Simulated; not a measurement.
# ScAl3: single points about a listed cell

Aim: see how energy, forces, stress and gap of ScAl3 answer to moves of single atoms, further strains and shifts, swapped elements, other functionals. Nothing is relaxed unless a step says so.

Method: DFT PBE, scalar-relativistic, plane waves, PAW.

### Step 1. Starting point

The structure is cubic, space group Pm-3m (No. 221). Conventional cell: a = 4.088 Å, b = 4.088 Å, c = 4.088 Å, α = 90.00°, β = 90.00°, γ = 90.00°. Sc (site symmetry m-3m) has 12 Al at 2.89 Å as nearest neighbours. Around Al (site symmetry 4/mmm) lie 4 Sc at 2.89 Å and 8 Al at 2.89 Å.

Structure file:

```cif
data_structure
_symmetry_space_group_name_H-M 'Pm-3m'
_symmetry_Int_Tables_number 221
_cell_length_a 4.0878
_cell_length_b 4.0878
_cell_length_c 4.0878
_cell_angle_alpha 90.000
_cell_angle_beta 90.000
_cell_angle_gamma 90.000
_cell_volume 68.31
loop_
_atom_site_label
_atom_site_type_symbol
_atom_site_symmetry_multiplicity
_atom_site_Wyckoff_symbol
_atom_site_fract_x
_atom_site_fract_y
_atom_site_fract_z
_atom_site_occupancy
Sc1 Sc 1 a 0.00000 0.00000 0.00000 1
Al1 Al 3 c 0.50000 0.00000 0.50000 1
```

The structure comes from the Materials Project (structure only).

### Step 2. One atom moved

Against the listed cell: atom 2 (Al) moved by 0.23 Å.

input.yaml reads:

```yaml
crystal:
  lattice:
    - [4.08780657, 0.0, 0.0]
    - [0.0, 4.08780657, 0.0]
    - [0.0, 0.0, 4.08780657]
  atoms:
    - { symbol: Sc, position: [0.0, 0.0, 0.0] }
    - { symbol: Al, position: [0.5550417433, 0.0, 0.5] }
    - { symbol: Al, position: [0.0, 0.5, 0.5] }
    - { symbol: Al, position: [0.5, 0.5, 0.0] }
basis:
  ecutwfc: 420
kpoints:
  mp_grid: { grid: [10, 10, 10] }
hamiltonian:
  xc: pbe
scf:
  occupations: { method: gaussian, width: 0.1 }
output:
  forces: true
  stress: true
  eigenvalues: true
```

Run with:

```bash
dft run input.yaml --threads 1 --pin off --max-ram 1331MiB --backend cpu --events-out ev --progress --plain --runs-dir out
```

The program printed, shortened:

```text
Warning: RAYON_NUM_THREADS=1 ignored (pool sized by the plan → 1); use --threads N
[...]
Pseudopotentials: kind: paw
Pseudopotential: Sc, paw, valence charge 11, recommended cutoff 420 eV (normal), Sc.paw
Pseudopotential: Al, paw, valence charge 3, recommended cutoff 420 eV (normal), Al.paw
Functional definition: PBE
[...]
Crystal: 4 atoms, lattice volume = 68.308 Å³
Basis set: ecut = 420 eV, 1357 PW (Γ), exchange–correlation on 60×60×60 points (8 copies of the dense FFT grid, shifted against one another)
Bands: 14, of which v1, the nominal top of the filled ones, is band 10 counted from 1 (9 counted from 0)
Symmetry: 4 space group operations
Space group: Pmm2 (ITA 25), of the structure as read, at distance tolerance 4.1e-5 Å
k-points: 216 of 1000 (time reversal used)
[...]
SCF iter   1: F=—  HF=-3749.973138 eV  |F-HF|=—  |Δ(HF+E_count)|=         —  Δρ=2.79e-3  dr2=1.53e-2  ethr=1.77e-3  ⟨swp⟩=5.4  Hψ=17772  notcnv=0
[...]
SCF iter   6: F=-3749.969455 eV  HF=-3749.969455 eV  |F-HF|=6.00e-10  |Δ(HF+E_count)|=   4.67e-8  Δρ=3.15e-6  dr2=4.54e-9  ethr=5.00e-10  ⟨swp⟩=5.0  Hψ=12473  notcnv=0
[...]
SCF converged after 6 iterations
Free energy (F): -3749.969455 eV
[...]
E sigma→0 (E₀):  -3749.966490 eV
Entropy (-TS):   -0.005932 eV (-1.483 meV/atom)
Fermi energy:    9.260697 eV
[...]
--- Forces (eV/Å), atoms counted from 1 ---
  atom   1  Sc     0.98452223     0.00000000     0.00000000
  atom   2  Al    -1.46290242     0.00000000     0.00000000
  atom   3  Al     0.43425854     0.00000000     0.00000000
  atom   4  Al     0.04412301     0.00000000     0.00000000
[...]
--- Stress (GPa, compression-positive) ---
        2.282699       0.000000       0.000000
        0.000000       1.721231       0.000000
        0.000000       0.000000       2.290688
  P = ⅓ Tr σ = 2.0982 GPa (20.982 kbar)
--- Band table (eV; the first three rows and the last of 216) ---
  k-point 0: bands = ["-39.7195", "-18.4334", "-18.4247", "-18.4208", "-0.7801", "6.4813", "6.6418", "7.4027", "7.4196", "7.5548", "10.4757", "10.5229", "10.5251", "10.5621"]
[...]
```

It took 38 s on 1 thread of an x86-64 CPU, shared host; peak memory 0.54 GiB.

### Step 3. Functional and cell changed: LDA

The change: strain xx, yy, zz, yz, xz, xy = +1.8, +1.8, +1.8, +0.0, +0.0, +0.0 %.

input.yaml reads:

```yaml
crystal:
  lattice:
    - [4.1596702095, 0.0, 0.0]
    - [0.0, 4.1596702095, 0.0]
    - [0.0, 0.0, 4.1596702095]
  atoms:
    - { symbol: Sc, position: [0.0, 0.0, 0.0] }
    - { symbol: Al, position: [0.5, 0.0, 0.5] }
    - { symbol: Al, position: [0.0, 0.5, 0.5] }
    - { symbol: Al, position: [0.5, 0.5, 0.0] }
basis:
  ecutwfc: 420
kpoints:
  mp_grid: { grid: [10, 10, 10] }
hamiltonian:
  xc: lda
scf:
  occupations: { method: gaussian, width: 0.1 }
output:
  forces: true
  stress: true
  eigenvalues: true
```

Run with:

```bash
dft run input.yaml --threads 1 --pin off --max-ram 1331MiB --backend cpu --events-out ev --progress --plain --runs-dir out
```

The program printed, shortened:

```text
Warning: RAYON_NUM_THREADS=1 ignored (pool sized by the plan → 1); use --threads N
[...]
[... 3 set-up lines as earlier in the session ...]
Functional definition: SPW92
[...]
Crystal: 4 atoms, lattice volume = 71.974 Å³
Basis set: ecut = 420 eV, 1365 PW (Γ)
Bands: 14, of which v1, the nominal top of the filled ones, is band 10 counted from 1 (9 counted from 0)
Symmetry: 48 space group operations
Space group: Pm-3m (ITA 221), of the structure as read, at distance tolerance 4.2e-5 Å
k-points: 56 of 1000
[...]
SCF iter   1: F=—  HF=-3629.490058 eV  |F-HF|=—  |Δ(HF+E_count)|=         —  Δρ=4.60e-3  dr2=3.18e-2  ethr=1.77e-3  ⟨swp⟩=5.4  Hψ=4564  notcnv=0
[...]
SCF iter   6: F=-3629.482627 eV  HF=-3629.482627 eV  |F-HF|=2.93e-9  |Δ(HF+E_count)|=   1.88e-8  Δρ=3.47e-6  dr2=1.07e-8  ethr=5.00e-10  ⟨swp⟩=5.7  Hψ=3322  notcnv=0
[...]
SCF converged after 6 iterations
Free energy (F): -3629.482627 eV
[...]
E sigma→0 (E₀):  -3629.478781 eV
Entropy (-TS):   -0.007692 eV (-1.923 meV/atom)
Fermi energy:    8.453671 eV
[...]
--- Forces (eV/Å), atoms counted from 1 ---
  atom   1  Sc    -0.00000000    -0.00000000     0.00000000
  atom   2  Al     0.00000000    -0.00000000     0.00000000
  atom   3  Al     0.00000000     0.00000000    -0.00000000
  atom   4  Al     0.00000000    -0.00000000     0.00000000
[...]
--- Stress (GPa, compression-positive) ---
       -7.440833       0.000000       0.000000
        0.000000      -7.440833       0.000000
        0.000000       0.000000      -7.440833
  P = ⅓ Tr σ = -7.4408 GPa (-74.408 kbar)
--- Band table (eV; the first three rows and the last of 56) ---
  k-point 0: bands = ["-40.2050", "-19.1709", "-19.1709", "-19.1709", "-1.2601", "5.8696", "5.8696", "6.7128", "6.7128", "6.7128", "9.6902", "9.6902", "9.6902", "9.7439"]
[...]
```

Wall time 5.9 s (1 thread of an x86-64 CPU, shared host); peak memory 0.36 GiB.

### Step 4. Substitution of an element, cell strained: Sc → Y, first probe

The change: Y takes all sites of Sc, and lengths are scaled by 1.023 as a first guess of the size; strain xx, yy, zz, yz, xz, xy = +0.4, +0.4, +0.4, +0.0, +0.0, +0.0 %.

input.yaml reads:

```yaml
crystal:
  lattice:
    - [4.1966844927, 0.0, 0.0]
    - [0.0, 4.1966844927, 0.0]
    - [0.0, 0.0, 4.1966844927]
  atoms:
    - { symbol: "Y", position: [0.0, 0.0, 0.0] }
    - { symbol: Al, position: [0.5, 0.0, 0.5] }
    - { symbol: Al, position: [0.0, 0.5, 0.5] }
    - { symbol: Al, position: [0.5, 0.5, 0.0] }
basis:
  ecutwfc: 420
kpoints:
  mp_grid: { grid: [4, 4, 4] }
hamiltonian:
  xc: pbe
scf:
  occupations: { method: gaussian, width: 0.1 }
output:
  forces: true
  stress: true
  eigenvalues: true
```

Run with:

```bash
dft run input.yaml --threads 1 --pin off --max-ram 1331MiB --backend cpu --events-out ev --progress --plain --runs-dir out
```

The program printed, shortened:

```text
[...]
SCF converged after 6 iterations
Free energy (F): -5462.692832 eV
[...]
E sigma→0 (E₀):  -5462.678316 eV
Entropy (-TS):   -0.029033 eV (-7.258 meV/atom)
Fermi energy:    9.489912 eV
[...]
--- Forces (eV/Å), atoms counted from 1 ---
  atom   1  Y      0.00000000     0.00000000    -0.00000000
  atom   2  Al     0.00000000    -0.00000000     0.00000000
  atom   3  Al     0.00000000    -0.00000000     0.00000000
  atom   4  Al     0.00000000    -0.00000000     0.00000000
[...]
--- Stress (GPa, compression-positive) ---
        4.112275      -0.000000       0.000000
       -0.000000       4.112275       0.000000
        0.000000       0.000000       4.112275
  P = ⅓ Tr σ = 4.1123 GPa (41.123 kbar)
--- Band table (eV; the first three rows and the last of 10) ---
  k-point 0: bands = ["-32.1880", "-12.3386", "-12.3386", "-12.3386", "-0.0232", "6.5578", "6.5578", "8.0296", "8.0296", "8.0296", "11.2049", "11.2049", "11.2049", "11.2259"]
[...]
```

It took 2.1 s on 1 thread of an x86-64 CPU, shared host; peak memory 0.32 GiB.

### Step 5. One element swapped, cell strained: Sc → Y

Changes to input.yaml since step 4:

```diff
@@ -13,3 +13,3 @@
 kpoints:
-  mp_grid: { grid: [4, 4, 4] }
+  mp_grid: { grid: [10, 10, 10] }
 hamiltonian:
```

Run with:

```bash
dft run input.yaml --threads 1 --pin off --max-ram 1331MiB --backend cpu --events-out ev --progress --plain --runs-dir out
```

The program printed, shortened:

```text
Warning: RAYON_NUM_THREADS=1 ignored (pool sized by the plan → 1); use --threads N
[...]
[... 1 set-up line as earlier in the session ...]
Pseudopotential: Y, paw, valence charge 11, recommended cutoff 420 eV (normal), Y.paw
[... 2 set-up lines as earlier in the session ...]
[...]
Crystal: 4 atoms, lattice volume = 73.913 Å³
Basis set: ecut = 420 eV, 1419 PW (Γ), exchange–correlation on 60×60×60 points (8 copies of the dense FFT grid, shifted against one another)
Bands: 14, of which v1, the nominal top of the filled ones, is band 10 counted from 1 (9 counted from 0)
[... 2 set-up lines as earlier in the session ...]
k-points: 56 of 1000
[...]
SCF iter   1: F=—  HF=-5462.845831 eV  |F-HF|=—  |Δ(HF+E_count)|=         —  Δρ=2.23e-3  dr2=9.37e-3  ethr=1.77e-3  ⟨swp⟩=5.4  Hψ=4647  notcnv=0
[...]
SCF iter   6: F=-5462.843177 eV  HF=-5462.843177 eV  |F-HF|=9.64e-11  |Δ(HF+E_count)|=   8.99e-9  Δρ=1.10e-6  dr2=6.63e-10  ethr=1.44e-10  ⟨swp⟩=1.4  Hψ=2538  notcnv=0
[...]
SCF converged after 6 iterations
Free energy (F): -5462.843177 eV
[...]
E sigma→0 (E₀):  -5462.841242 eV
Entropy (-TS):   -0.003869 eV (-0.967 meV/atom)
Fermi energy:    9.518535 eV
[...]
--- Forces (eV/Å), atoms counted from 1 ---
  atom   1  Y      0.00000000     0.00000000     0.00000000
  atom   2  Al    -0.00000000    -0.00000000     0.00000000
  atom   3  Al     0.00000000    -0.00000000    -0.00000000
  atom   4  Al    -0.00000000    -0.00000000    -0.00000000
[...]
--- Stress (GPa, compression-positive) ---
        3.663816      -0.000000       0.000000
       -0.000000       3.663816       0.000000
        0.000000       0.000000       3.663816
  P = ⅓ Tr σ = 3.6638 GPa (36.638 kbar)
--- Band table (eV; the first three rows and the last of 56) ---
  k-point 0: bands = ["-32.1563", "-12.3078", "-12.3078", "-12.3078", "-0.0289", "6.5667", "6.5667", "8.0228", "8.0228", "8.0228", "11.2111", "11.2214", "11.2214", "11.2214"]
[...]
```

Wall time 7 s (1 thread of an x86-64 CPU, shared host); peak memory 0.37 GiB.

### Step 6. Another functional, on a distorted cell: r2SCAN

The change: strain xx, yy, zz, yz, xz, xy = -1.1, -1.1, -1.1, +0.0, +0.0, +0.0 %.

input.yaml reads:

```yaml
crystal:
  lattice:
    - [4.0443123081, 0.0, 0.0]
    - [0.0, 4.0443123081, 0.0]
    - [0.0, 0.0, 4.0443123081]
  atoms:
    - { symbol: Sc, position: [0.0, 0.0, 0.0] }
    - { symbol: Al, position: [0.5, 0.0, 0.5] }
    - { symbol: Al, position: [0.0, 0.5, 0.5] }
    - { symbol: Al, position: [0.5, 0.5, 0.0] }
basis:
  ecutwfc: 500
kpoints:
  mp_grid: { grid: [10, 10, 10] }
hamiltonian:
  xc: r2scan
scf:
  occupations: { method: gaussian, width: 0.1 }
output:
  forces: true
  stress: true
  eigenvalues: true
```

Run with:

```bash
dft run input.yaml --threads 1 --pin off --max-ram 1331MiB --backend cpu --events-out ev --progress --plain --runs-dir out
```

The program printed, shortened:

```text
Warning: RAYON_NUM_THREADS=1 ignored (pool sized by the plan → 1); use --threads N
[...]
[... 1 set-up line as earlier in the session ...]
Pseudopotential: Sc, paw, valence charge 11, recommended cutoff 500 eV (meta_gga), Sc.paw
Pseudopotential: Al, paw, valence charge 3, recommended cutoff 500 eV (meta_gga), Al.paw
Functional definition: r2SCAN
[...]
Crystal: 4 atoms, lattice volume = 66.151 Å³
Basis set: ecut = 500 eV, 1743 PW (Γ), exchange–correlation on 120×120×120 points (64 copies of the dense FFT grid, shifted against one another)
Bands: 14, of which v1, the nominal top of the filled ones, is band 10 counted from 1 (9 counted from 0)
[... 1 set-up line as earlier in the session ...]
Space group: Pm-3m (ITA 221), of the structure as read, at distance tolerance 4.0e-5 Å
k-points: 56 of 1000
[...]
SCF iter   7: F=-3763.750540 eV  HF=-3763.750540 eV  |F-HF|=2.09e-8  |Δ(HF+E_count)|=   2.84e-7  Δρ=4.60e-6  dr2=2.32e-8  dr2_τ=1.65e-10  ethr=5.00e-10  ⟨swp⟩=4.8  Hψ=3021  notcnv=0
[...]
SCF converged after 7 iterations
Free energy (F): -3763.750540 eV
[...]
E sigma→0 (E₀):  -3763.748124 eV
Entropy (-TS):   -0.004833 eV (-1.208 meV/atom)
Fermi energy:    9.660451 eV
[...]
--- Forces (eV/Å), atoms counted from 1 ---
  atom   1  Sc    -0.00000000     0.00000000    -0.00000000
  atom   2  Al     0.00000000    -0.00000000     0.00000000
  atom   3  Al     0.00000000     0.00000000    -0.00000000
  atom   4  Al     0.00000000    -0.00000000     0.00000000
[...]
--- Stress (GPa, compression-positive) ---
        3.037631       0.000000       0.000000
        0.000000       3.037631      -0.000000
        0.000000      -0.000000       3.037631
  P = ⅓ Tr σ = 3.0376 GPa (30.376 kbar)
--- Band table (eV; the first three rows and the last of 56) ---
  k-point 0: bands = ["-41.3499", "-19.0834", "-19.0834", "-19.0834", "-1.1660", "6.8935", "6.8935", "7.6146", "7.6146", "7.6146", "10.9522", "11.0770", "11.0770", "11.0770"]
[...]
```

It took 16 s on 1 thread of an x86-64 CPU, shared host; peak memory 0.5 GiB.

### Step 7. Substitution of an element, cell strained: Al → In, first probe

The change: In takes all sites of Al, and lengths are scaled by 1.071 as a first guess of the size; strain xx, yy, zz, yz, xz, xy = +4.5, +4.5, +4.5, +0.0, +0.0, +0.0 %.

input.yaml reads:

```yaml
crystal:
  lattice:
    - [4.5755835905, 0.0, 0.0]
    - [0.0, 4.5755835905, 0.0]
    - [0.0, 0.0, 4.5755835905]
  atoms:
    - { symbol: Sc, position: [0.0, 0.0, 0.0] }
    - { symbol: In, position: [0.5, 0.0, 0.5] }
    - { symbol: In, position: [0.0, 0.5, 0.5] }
    - { symbol: In, position: [0.5, 0.5, 0.0] }
basis:
  ecutwfc: 420
kpoints:
  mp_grid: { grid: [4, 4, 4] }
hamiltonian:
  xc: pbe
scf:
  occupations: { method: gaussian, width: 0.1 }
output:
  forces: true
  stress: true
  eigenvalues: true
```

Run with:

```bash
dft run input.yaml --threads 1 --pin off --max-ram 1331MiB --backend cpu --events-out ev --progress --plain --runs-dir out
```

The program printed, shortened:

```text
[...]
SCF converged after 6 iterations
Free energy (F): -18930.627416 eV
[...]
E sigma→0 (E₀):  -18930.620227 eV
Entropy (-TS):   -0.014377 eV (-3.594 meV/atom)
Fermi energy:    11.212273 eV
[...]
--- Forces (eV/Å), atoms counted from 1 ---
  atom   1  Sc    -0.00000000     0.00000000     0.00000000
  atom   2  In     0.00000000    -0.00000000    -0.00000000
  atom   3  In     0.00000000     0.00000000     0.00000000
  atom   4  In    -0.00000000     0.00000000     0.00000000
[...]
--- Stress (GPa, compression-positive) ---
       -0.878421       0.000000       0.000000
        0.000000      -0.878421       0.000000
        0.000000      -0.000000      -0.878421
  P = ⅓ Tr σ = -0.8784 GPa (-8.784 kbar)
--- Band table (eV; the first three rows and the last of 10) ---
[...]
```

Run time: 4.3 s. Hardware: 1 thread of an x86-64 CPU, shared host; peak memory 0.37 GiB.

### Step 8. Substitution of an element, cell strained: Al → In

Changes to input.yaml since step 7:

```diff
@@ -13,3 +13,3 @@
 kpoints:
-  mp_grid: { grid: [4, 4, 4] }
+  mp_grid: { grid: [10, 10, 10] }
 hamiltonian:
```

Run with:

```bash
dft run input.yaml --threads 1 --pin off --max-ram 1331MiB --backend cpu --events-out ev --progress --plain --runs-dir out
```

The program printed, shortened:

```text
Warning: RAYON_NUM_THREADS=1 ignored (pool sized by the plan → 1); use --threads N
[...]
[... 2 set-up lines as earlier in the session ...]
Pseudopotential: In, paw, valence charge 13, recommended cutoff 420 eV (normal), In.paw
[... 1 set-up line as earlier in the session ...]
[...]
Crystal: 4 atoms, lattice volume = 95.794 Å³
Basis set: ecut = 420 eV, 1863 PW (Γ), exchange–correlation on 64×64×64 points (8 copies of the dense FFT grid, shifted against one another)
Bands: 30, of which v1, the nominal top of the filled ones, is band 25 counted from 1 (24 counted from 0)
[... 1 set-up line as earlier in the session ...]
Space group: Pm-3m (ITA 221), of the structure as read, at distance tolerance 4.6e-5 Å
k-points: 56 of 1000
[...]
SCF iter   1: F=—  HF=-18930.570812 eV  |F-HF|=—  |Δ(HF+E_count)|=         —  Δρ=2.07e-3  dr2=1.31e-2  ethr=1.77e-3  ⟨swp⟩=6.0  Hψ=7347  notcnv=0
[...]
SCF iter   7: F=-18930.568014 eV  HF=-18930.568014 eV  |F-HF|=1.82e-9  |Δ(HF+E_count)|=   1.20e-8  Δρ=3.07e-6  dr2=7.85e-9  ethr=2.00e-10  ⟨swp⟩=4.0  Hψ=4819  notcnv=0
[...]
SCF converged after 7 iterations
Free energy (F): -18930.568014 eV
[...]
E sigma→0 (E₀):  -18930.562553 eV
Entropy (-TS):   -0.010923 eV (-2.731 meV/atom)
Fermi energy:    11.181578 eV
[...]
--- Forces (eV/Å), atoms counted from 1 ---
  atom   1  Sc    -0.00000000     0.00000000     0.00000000
  atom   2  In    -0.00000000    -0.00000000     0.00000000
  atom   3  In     0.00000000     0.00000000     0.00000000
  atom   4  In     0.00000000    -0.00000000    -0.00000000
[...]
--- Stress (GPa, compression-positive) ---
       -1.363354       0.000000       0.000000
        0.000000      -1.363354       0.000000
        0.000000       0.000000      -1.363354
  P = ⅓ Tr σ = -1.3634 GPa (-13.634 kbar)
--- Band table (eV; the first three rows and the last of 56) ---
[...]
```

It took 17 s on 1 thread of an x86-64 CPU, shared host; peak memory 0.45 GiB.

### Step 9. A change within the space group

Against the listed cell: strain xx, yy, zz, yz, xz, xy = +3.3, +3.3, +3.3, +0.0, +0.0, +0.0 %.

input.yaml reads:

```yaml
crystal:
  lattice:
    - [4.2237261385, 0.0, 0.0]
    - [0.0, 4.2237261385, 0.0]
    - [0.0, 0.0, 4.2237261385]
  atoms:
    - { symbol: Sc, position: [0.0, 0.0, 0.0] }
    - { symbol: Al, position: [0.5, 0.0, 0.5] }
    - { symbol: Al, position: [0.0, 0.5, 0.5] }
    - { symbol: Al, position: [0.5, 0.5, 0.0] }
basis:
  ecutwfc: 420
kpoints:
  mp_grid: { grid: [10, 10, 10] }
hamiltonian:
  xc: pbe
scf:
  occupations: { method: gaussian, width: 0.1 }
output:
  forces: true
  stress: true
  eigenvalues: true
  populations: true
```

Run with:

```bash
dft run input.yaml --threads 1 --pin off --max-ram 1331MiB --backend cpu --events-out ev --progress --plain --runs-dir out
```

The program printed, shortened:

```text
Warning: RAYON_NUM_THREADS=1 ignored (pool sized by the plan → 1); use --threads N
[...]
[... 4 set-up lines as earlier in the session ...]
[...]
Crystal: 4 atoms, lattice volume = 75.351 Å³
Basis set: ecut = 420 eV, 1419 PW (Γ), exchange–correlation on 60×60×60 points (8 copies of the dense FFT grid, shifted against one another)
Bands: 14, of which v1, the nominal top of the filled ones, is band 10 counted from 1 (9 counted from 0)
[... 2 set-up lines as earlier in the session ...]
k-points: 56 of 1000
[...]
SCF iter   1: F=—  HF=-3750.010621 eV  |F-HF|=—  |Δ(HF+E_count)|=         —  Δρ=2.21e-3  dr2=1.07e-2  ethr=1.77e-3  ⟨swp⟩=5.4  Hψ=4533  notcnv=0
[...]
Free energy (F): -3750.008267 eV
[...]
E sigma→0 (E₀):  -3750.003997 eV
Entropy (-TS):   -0.008541 eV (-2.135 meV/atom)
Fermi energy:    8.207243 eV
[...]
--- Forces (eV/Å), atoms counted from 1 ---
  atom   1  Sc    -0.00000000     0.00000000    -0.00000000
  atom   2  Al     0.00000000    -0.00000000     0.00000000
  atom   3  Al     0.00000000     0.00000000     0.00000000
  atom   4  Al     0.00000000     0.00000000     0.00000000
[...]
--- Stress (GPa, compression-positive) ---
       -6.136085       0.000000      -0.000000
        0.000000      -6.136085       0.000000
        0.000000       0.000000      -6.136085
  P = ⅓ Tr σ = -6.1361 GPa (-61.361 kbar)
--- Band table (eV; the first three rows and the last of 56) ---
  k-point 0: bands = ["-41.1102", "-19.7771", "-19.7771", "-19.7771", "-1.3066", "5.6844", "5.6844", "6.4589", "6.4589", "6.4589", "9.4443", "9.4443", "9.4443", "9.4757"]
[...]
--- Löwdin populations: 4 sites ---
  site symbol       q [e]
     0     Sc     10.4763
     1     Al      3.1382
     2     Al      3.1382
     3     Al      3.1382
  spilling = 0.005459 (of n_electrons = 20.000000)
```

It took 9 s on 1 thread of an x86-64 CPU, shared host; peak memory 0.37 GiB.

Site by site:

| atom | Löwdin electrons |
| --- | --- |
| Sc1 | 10.48 |
| Al2 | 3.14 |
| Al3 | 3.14 |
| Al4 | 3.14 |

### Step 10. Results

```
step                                                case  energy (meV/atom)  pressure (GPa)  largest force (eV/Å)  gap on the mesh (eV)
   2                                      one atom moved               +0.0             2.1                  1.46                  0.00
   3                    functional and cell changed: LDA                n/a            -7.4                  0.00                  0.00
   5          one element swapped, cell strained: Sc → Y                n/a             3.7                  0.00                  0.00
   6     another functional, on a distorted cell: r2SCAN                n/a             3.0                  0.00                  0.00
   8  substitution of an element, cell strained: Al → In                n/a            -1.4                  0.00                  0.00
   9                     a change within the space group               -9.4            -6.1                  0.00                  0.00
```

Energies are counted from step 2, with the smearing taken to zero. Other atoms or functionals have another zero of energy (n/a). A gap of 0.00 means none on the mesh at this level.

In words: Among the distorted cells of the listed formula and level the largest force, 1.46 eV/Å, acts on Al2 in step 2. The distorted cells of the listed formula and level show no gap on the mesh.
